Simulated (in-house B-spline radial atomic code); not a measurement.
**Fm³⁶⁺: binding energies from hole states**

Aim: the cost of two holes at once in Fm³⁶⁺, against the sum of the two single holes.

Program: in-house B-spline radial atomic code version 1. Level of theory: Dirac-Hartree-Fock, average of configuration, Fermi nucleus, basis-set limit. These are calculated values, not measurements, unless marked.

**1. The atom as given**

```
element       : fermium (Z = 100)
charge        : +36
electrons     : 64
configuration : [Kr] 4d10 4f14 5s2 5p2
Hamiltonian   : Dirac-Coulomb
nucleus       : Fermi, rms radius 5.885 fm
```

Outer shells as boxes (Hund's rule):

[Kr] 4d10 4f14 5s2 5p2
```
[Kr] core
4d [↑↓][↑↓][↑↓][↑↓][↑↓]
4f [↑↓][↑↓][↑↓][↑↓][↑↓][↑↓][↑↓]
5s [↑↓]
5p [↑ ][↑ ][  ]
```

The boxes draw the filling by Hund's rule, which heavy ions in jj coupling don't follow; these runs average over all states of the configuration.

The run's settings:

```ini
Z = 100
electrons = 64.0
configuration = [Kr] 4d10 4f14 5s2 5p2
hamiltonian = dirac
method = hf
spin_polarised = False
nucleus = fermi
rms_radius = 5.885171946257791
mass_number = 257
atomic_mass = 257.095105419
speed_of_light = 137.035999084
```

This reference run was done before. Its total energy is -34241.869909 hartree, and its levels are (the highest eight at most):

```csv
orbital,occupation,energy (eV),<r> (bohr)
4p3/2,4,-2519.89,0.3094
4d3/2,4,-2207.69,0.3018
4d5/2,6,-2136.87,0.3120
4f5/2,6,-1730.02,0.2914
4f7/2,8,-1710.23,0.2962
5s1/2,2,-1476.07,0.5277
5p1/2,0.666667,-1391.86,0.5353
5p3/2,1.33333,-1265.62,0.5883
```

Single holes known from earlier runs (ΔSCF): 1s 144139.9 eV, 2p3/2 22157.9 eV, 3p1/2 8004.65 eV, 3d3/2 5954.55 eV, 4s 3105.50 eV, 4p1/2 2905.27 eV, 4f7/2 1705.29 eV.

**2. The 1s and 4s holes**

Changes to the settings of step 1:

```diff
@@ -1,4 +1,4 @@
 Z = 100
-electrons = 64.0
-configuration = [Kr] 4d10 4f14 5s2 5p2
+electrons = 62.0
+configuration = 1s1 2s2 2p6 3s2 3p6 3d10 4s1 4p6 4d10 4f14 5s2 5p2
 hamiltonian = dirac
```

Main fields of the result record, rounded:

```text
{
  "status": "converged",
  "iterations": 14,
  "energy [hartree]": {"total": -28826.8030331, "kinetic": 36356.8572482, "nuclear": -73665.5647737, "coulomb": 8884.55243883, "exact_exchange": -402.647946492},
  "breit [hartree]": {"gaunt": 30.24284, "retardation": -3.979018, "frequency_dependence": -0.8093562},
  "qed [hartree]": {"self_energy": 31.20631, "uehling": -8.651632, "wichmann_kroll": 0.5022089},
  "recoil [hartree]": 0.03649494,
  "total_with_corrections [hartree]": -28778.255189,
  "orbitals [hartree, bohr; first row names the columns]": [
    ["name", "occ", "eps", "<r>"],
    ["1s1/2", 1.0, -5368.9066, 0.012378],
    ["2s1/2", 2.0, -1090.1802, 0.049022],
    ["2p1/2", 2.0, -1062.6039, 0.039002],
    ["2p3/2", 4.0, -839.23507, 0.05036],
    ["3s1/2", 2.0, -322.03656, 0.1279],
    ["3p1/2", 2.0, -307.8031, 0.11898],
    ["3p3/2", 4.0, -254.40633, 0.13902],
    ["3d3/2", 4.0, -230.3524, 0.11923],
    ["3d5/2", 6.0, -220.05083, 0.12505],
    ["4s1/2", 1.0, -130.73086, 0.273],
    ["4p1/2", 2.0, -113.77338, 0.26876],
    ["4p3/2", 4.0, -98.63357, 0.30402],
    ["4d3/2", 4.0, -87.237215, 0.29533],
    ["4d5/2", 6.0, -84.451187, 0.30541],
    ["4f5/2", 6.0, -69.380169, 0.28371],
    ["4f7/2", 8.0, -68.589573, 0.28837],
    ["5s1/2", 2.0, -58.425905, 0.51457],
    ["5p1/2", 0.66667, -55.428741, 0.52026],
    ["5p3/2", 1.3333, -50.395802, 0.57186]
  ],
  "sum_r [bohr^k]": {"-1": 736.8377, "1": 13.85498, "2": 4.668382},
  "energy_minus_base [hartree]": 5415.06688,
  "energy_minus_base_with_corrections [hartree]": 5378.3147
}
```

It took 1.9 s on 1 thread, shared host.

energy_minus_base is the energy less that of the reference run.

**3. The 3p1/2 and 3d3/2 holes**

In configurations, a minus sign after the shell means j = l − 1/2 and a plus sign j = l + 1/2; the count of electrons follows.

Changes to the settings of step 2:

```diff
@@ -2,3 +2,3 @@
 electrons = 62.0
-configuration = 1s1 2s2 2p6 3s2 3p6 3d10 4s1 4p6 4d10 4f14 5s2 5p2
+configuration = 1s2 2s2 2p6 3s2 3p-1 3p+4 3d-3 3d+6 4s2 4p6 4d10 4f14 5s2 5p2
 hamiltonian = dirac
```

From the record:

```text
{
  "status": "converged",
  "iterations": 9,
  "energy [hartree]": {"total": -33723.8842876, "kinetic": 43488.6092532, "nuclear": -85836.8042582, "coulomb": 9093.78031753, "exact_exchange": -469.469600117},
  "breit [hartree]": {"gaunt": 54.99088, "retardation": -5.706672, "frequency_dependence": -1.532408},
  "qed [hartree]": {"self_energy": 49.13247, "uehling": -14.05465, "wichmann_kroll": 0.8155953},
  "recoil [hartree]": 0.04061979,
  "total_with_corrections [hartree]": -33640.1984443,
  "orbitals [hartree, bohr; first row names the columns]": [
    ["name", "occ", "eps", "<r>"],
    ["1s1/2", 2.0, -5317.2475, 0.012003],
    ["2s1/2", 2.0, -1079.9026, 0.049385],
    ["2p1/2", 2.0, -1045.5016, 0.039531],
    ["2p3/2", 4.0, -830.47249, 0.050804],
    ["3s1/2", 2.0, -320.72808, 0.12838],
    ["3p1/2", 1.0, -305.81768, 0.12023],
    ["3p3/2", 4.0, -253.7945, 0.13967],
    ["3d3/2", 3.0, -230.24247, 0.1203],
    ["3d5/2", 6.0, -220.79476, 0.12537],
    ["4s1/2", 2.0, -120.89978, 0.27303],
    ["4p1/2", 2.0, -113.49803, 0.26955],
    ["4p3/2", 4.0, -98.742798, 0.30414],
    ["4d3/2", 4.0, -87.34416, 0.29472],
    ["4d5/2", 6.0, -84.705731, 0.30479],
    ["4f5/2", 6.0, -69.820248, 0.28204],
    ["4f7/2", 8.0, -69.174152, 0.28584],
    ["5s1/2", 2.0, -58.390392, 0.51587],
    ["5p1/2", 0.66667, -55.24257, 0.52215],
    ["5p3/2", 1.3333, -50.347915, 0.57267]
  ],
  "sum_r [bohr^k]": {"-1": 858.6634, "1": 13.88556, "2": 4.705394},
  "energy_minus_base [hartree]": 517.985622,
  "energy_minus_base_with_corrections [hartree]": 516.371445
}
```

Wall time 1.4 s (1 thread, shared host).

**4. The 2p3/2 and 4f7/2 holes**

Changes to the settings of step 3:

```diff
@@ -2,3 +2,3 @@
 electrons = 62.0
-configuration = 1s2 2s2 2p6 3s2 3p-1 3p+4 3d-3 3d+6 4s2 4p6 4d10 4f14 5s2 5p2
+configuration = 1s2 2s2 2p-2 2p+3 3s2 3p6 3d10 4s2 4p6 4d10 4f-6 4f+7 5s2 5p2
 hamiltonian = dirac
```

From the record:

```text
{
  "status": "converged",
  "iterations": 9,
  "energy [hartree]": {"total": -33361.8279889, "kinetic": 43297.327444, "nuclear": -85277.6248821, "coulomb": 9082.88438066, "exact_exchange": -464.414931453},
  "breit [hartree]": {"gaunt": 53.2897, "retardation": -5.342165, "frequency_dependence": -1.189609},
  "qed [hartree]": {"self_energy": 48.92966, "uehling": -14.11279, "wichmann_kroll": 0.8191877},
  "recoil [hartree]": 0.04080594,
  "total_with_corrections [hartree]": -33279.3932014,
  "orbitals [hartree, bohr; first row names the columns]": [
    ["name", "occ", "eps", "<r>"],
    ["1s1/2", 2.0, -5323.0116, 0.012001],
    ["2s1/2", 2.0, -1081.37, 0.04931],
    ["2p1/2", 2.0, -1049.7959, 0.039402],
    ["2p3/2", 3.0, -833.00581, 0.050857],
    ["3s1/2", 2.0, -320.55051, 0.12825],
    ["3p1/2", 2.0, -305.50691, 0.11972],
    ["3p3/2", 4.0, -253.04722, 0.13947],
    ["3d3/2", 4.0, -229.98536, 0.11952],
    ["3d5/2", 6.0, -219.56387, 0.12533],
    ["4s1/2", 2.0, -120.61763, 0.27341],
    ["4p1/2", 2.0, -113.42829, 0.26994],
    ["4p3/2", 4.0, -98.472474, 0.30471],
    ["4d3/2", 4.0, -87.212603, 0.29563],
    ["4d5/2", 6.0, -84.314642, 0.30584],
    ["4f5/2", 6.0, -69.45685, 0.28349],
    ["4f7/2", 7.0, -68.623248, 0.28821],
    ["5s1/2", 2.0, -58.330804, 0.51633],
    ["5p1/2", 0.66667, -55.237036, 0.52214],
    ["5p3/2", 1.3333, -50.285777, 0.57328]
  ],
  "sum_r [bohr^k]": {"-1": 853.0727, "1": 13.82453, "2": 4.66805},
  "energy_minus_base [hartree]": 880.04192,
  "energy_minus_base_with_corrections [hartree]": 877.176687
}
```

It took 1.4 s on 1 thread, shared host.

**5. The 1s and 4p1/2 holes**

Changes to the settings of step 4:

```diff
@@ -2,3 +2,3 @@
 electrons = 62.0
-configuration = 1s2 2s2 2p-2 2p+3 3s2 3p6 3d10 4s2 4p6 4d10 4f-6 4f+7 5s2 5p2
+configuration = 1s1 2s2 2p6 3s2 3p6 3d10 4s2 4p-1 4p+4 4d10 4f14 5s2 5p2
 hamiltonian = dirac
```

From the record:

```text
{
  "status": "converged",
  "iterations": 9,
  "energy [hartree]": {"total": -28833.800215, "kinetic": 36366.6396577, "nuclear": -73679.5138177, "coulomb": 8882.16103615, "exact_exchange": -403.087091197},
  "breit [hartree]": {"gaunt": 30.20131, "retardation": -3.973122, "frequency_dependence": -0.832456},
  "qed [hartree]": {"self_energy": 31.3959, "uehling": -8.702795, "wichmann_kroll": 0.504728},
  "recoil [hartree]": 0.03672201,
  "total_with_corrections [hartree]": -28785.1699272,
  "orbitals [hartree, bohr; first row names the columns]": [
    ["name", "occ", "eps", "<r>"],
    ["1s1/2", 1.0, -5378.6344, 0.011984],
    ["2s1/2", 2.0, -1090.3694, 0.049011],
    ["2p1/2", 2.0, -1062.6397, 0.039005],
    ["2p3/2", 4.0, -839.36537, 0.050357],
    ["3s1/2", 2.0, -322.19518, 0.12773],
    ["3p1/2", 2.0, -307.73701, 0.11909],
    ["3p3/2", 4.0, -254.48013, 0.13902],
    ["3d3/2", 4.0, -230.37526, 0.11921],
    ["3d5/2", 6.0, -220.11051, 0.12504],
    ["4s1/2", 2.0, -120.82531, 0.27267],
    ["4p1/2", 1.0, -114.15802, 0.26771],
    ["4p3/2", 4.0, -98.829735, 0.30377],
    ["4d3/2", 4.0, -87.06576, 0.29552],
    ["4d5/2", 6.0, -84.526824, 0.30528],
    ["4f5/2", 6.0, -69.333089, 0.28369],
    ["4f7/2", 8.0, -68.628537, 0.28829],
    ["5s1/2", 2.0, -58.471016, 0.51506],
    ["5p1/2", 0.66667, -55.385582, 0.52168],
    ["5p3/2", 1.3333, -50.414406, 0.57177]
  ],
  "sum_r [bohr^k]": {"-1": 736.9785, "1": 13.85681, "2": 4.668414},
  "energy_minus_base [hartree]": 5408.06969,
  "energy_minus_base_with_corrections [hartree]": 5371.39996
}
```

Run time: 1.4 s. Hardware: 1 thread, shared host.

Radial density 4πr²n(r) and radial functions P(r) = rR(r):

```csv
r (bohr),4πr²n,1s1/2,4p3/2,5p3/2
0.00117,27.11,3.8236,0.0118,0.0070
0.00173,41.53,4.7370,0.0238,0.0140
0.00256,60.16,5.7118,0.0472,0.0278
0.00378,80.29,6.6123,0.0915,0.0539
0.00560,96.24,7.2260,0.1728,0.1017
0.00828,101.4,7.2391,0.3103,0.1824
0.0123,100.6,6.3702,0.5202,0.3054
0.0181,118.5,4.6726,0.7664,0.4484
0.0268,169.9,2.5913,0.9253,0.5367
0.0397,196.5,0.9600,0.7134,0.4011
0.0588,163.9,0.2007,-0.1059,-0.0920
0.0870,182.5,0.0180,-1.1232,-0.6653
0.129,175.8,-0.0025,-1.0045,-0.4770
0.191,124.7,-0.0008,0.8044,0.6499
0.282,132.5,0.0011,2.1309,0.8498
0.417,54.45,0.0001,1.3759,-0.8281
0.617,12.57,-0.0004,0.2952,-1.6027
0.914,0.8221,-0.0001,0.0158,-0.5748
1.35,0.003080,0.0000,0.0002,-0.0413
2.00,1.408e-07,0.0000,0.0000,-0.0003
```

Clear maxima of the radial density (full grid of the record): 0.0083, 0.040, 0.11, 0.23 bohr.

**6. The 1s and 1s holes**

Changes to the settings of step 5:

```diff
@@ -2,3 +2,3 @@
 electrons = 62.0
-configuration = 1s1 2s2 2p6 3s2 3p6 3d10 4s2 4p-1 4p+4 4d10 4f14 5s2 5p2
+configuration = 2s2 2p6 3s2 3p6 3d10 4s2 4p6 4d10 4f14 5s2 5p2
 hamiltonian = dirac
```

From the record:

```text
{
  "status": "converged",
  "iterations": 9,
  "energy [hartree]": {"total": -23573.8038381, "kinetic": 28742.2350871, "nuclear": -60548.1046783, "coulomb": 8638.14286089, "exact_exchange": -406.077107809},
  "breit [hartree]": {"gaunt": 19.60125, "retardation": -2.012037, "frequency_dependence": -0.1068981},
  "qed [hartree]": {"self_energy": 13.35164, "uehling": -3.243363, "wichmann_kroll": 0.1878203},
  "recoil [hartree]": 0.03364921,
  "total_with_corrections [hartree]": -23545.9917737,
  "orbitals [hartree, bohr; first row names the columns]": [
    ["name", "occ", "eps", "<r>"],
    ["2s1/2", 2.0, -1107.9433, 0.048634],
    ["2p1/2", 2.0, -1087.0125, 0.038474],
    ["2p3/2", 4.0, -855.4339, 0.049859],
    ["3s1/2", 2.0, -327.14019, 0.12655],
    ["3p1/2", 2.0, -314.13792, 0.11741],
    ["3p3/2", 4.0, -258.71337, 0.13752],
    ["3d3/2", 4.0, -234.50858, 0.11775],
    ["3d5/2", 6.0, -223.73388, 0.12363],
    ["4s1/2", 2.0, -122.31703, 0.27022],
    ["4p1/2", 2.0, -115.58024, 0.26555],
    ["4p3/2", 4.0, -99.892375, 0.30087],
    ["4d3/2", 4.0, -88.158107, 0.29228],
    ["4d5/2", 6.0, -85.257183, 0.30252],
    ["4f5/2", 6.0, -69.760356, 0.28127],
    ["4f7/2", 8.0, -68.937611, 0.28603],
    ["5s1/2", 2.0, -58.85619, 0.51186],
    ["5p1/2", 0.66667, -55.901555, 0.51593],
    ["5p3/2", 1.3333, -50.745766, 0.56809]
  ],
  "sum_r [bohr^k]": {"-1": 605.5501, "1": 13.98469, "2": 4.670081},
  "energy_minus_base [hartree]": 10668.0661,
  "energy_minus_base_with_corrections [hartree]": 10610.5781
}
```

Wall time 1.3 s (1 thread, shared host).

**7. Results**

| two holes | ΔSCF (eV) | less the two single holes (eV) |
| --- | --- | --- |
| 1s and 4s | 147351.5 | 106.03 |
| 3p1/2 and 3d3/2 | 14095.1 | 135.91 |
| 2p3/2 and 4f7/2 | 23947.2 | 83.96 |
| 1s and 4p1/2 | 147161.1 | 115.87 |
| 1s and 1s | 290292.9 | 2012.99 |

What this shows: Two holes cost more than the sum of each, because the second electron leaves a more charged ion. The excess runs from 84.0 eV (2p3/2 and 4f7/2) to 2013.0 eV (1s and 1s); it tends to be largest where both holes are compact. Two partly filled shells share a symmetry and can mix in the average, which may lower the energy, in these hole states: 1s and 4s; 3p1/2 and 3d3/2; 2p3/2 and 4f7/2; 1s and 4p1/2; 2p3/2; 3p1/2; 4p1/2. Values are for the free ion, measured from the vacuum level.
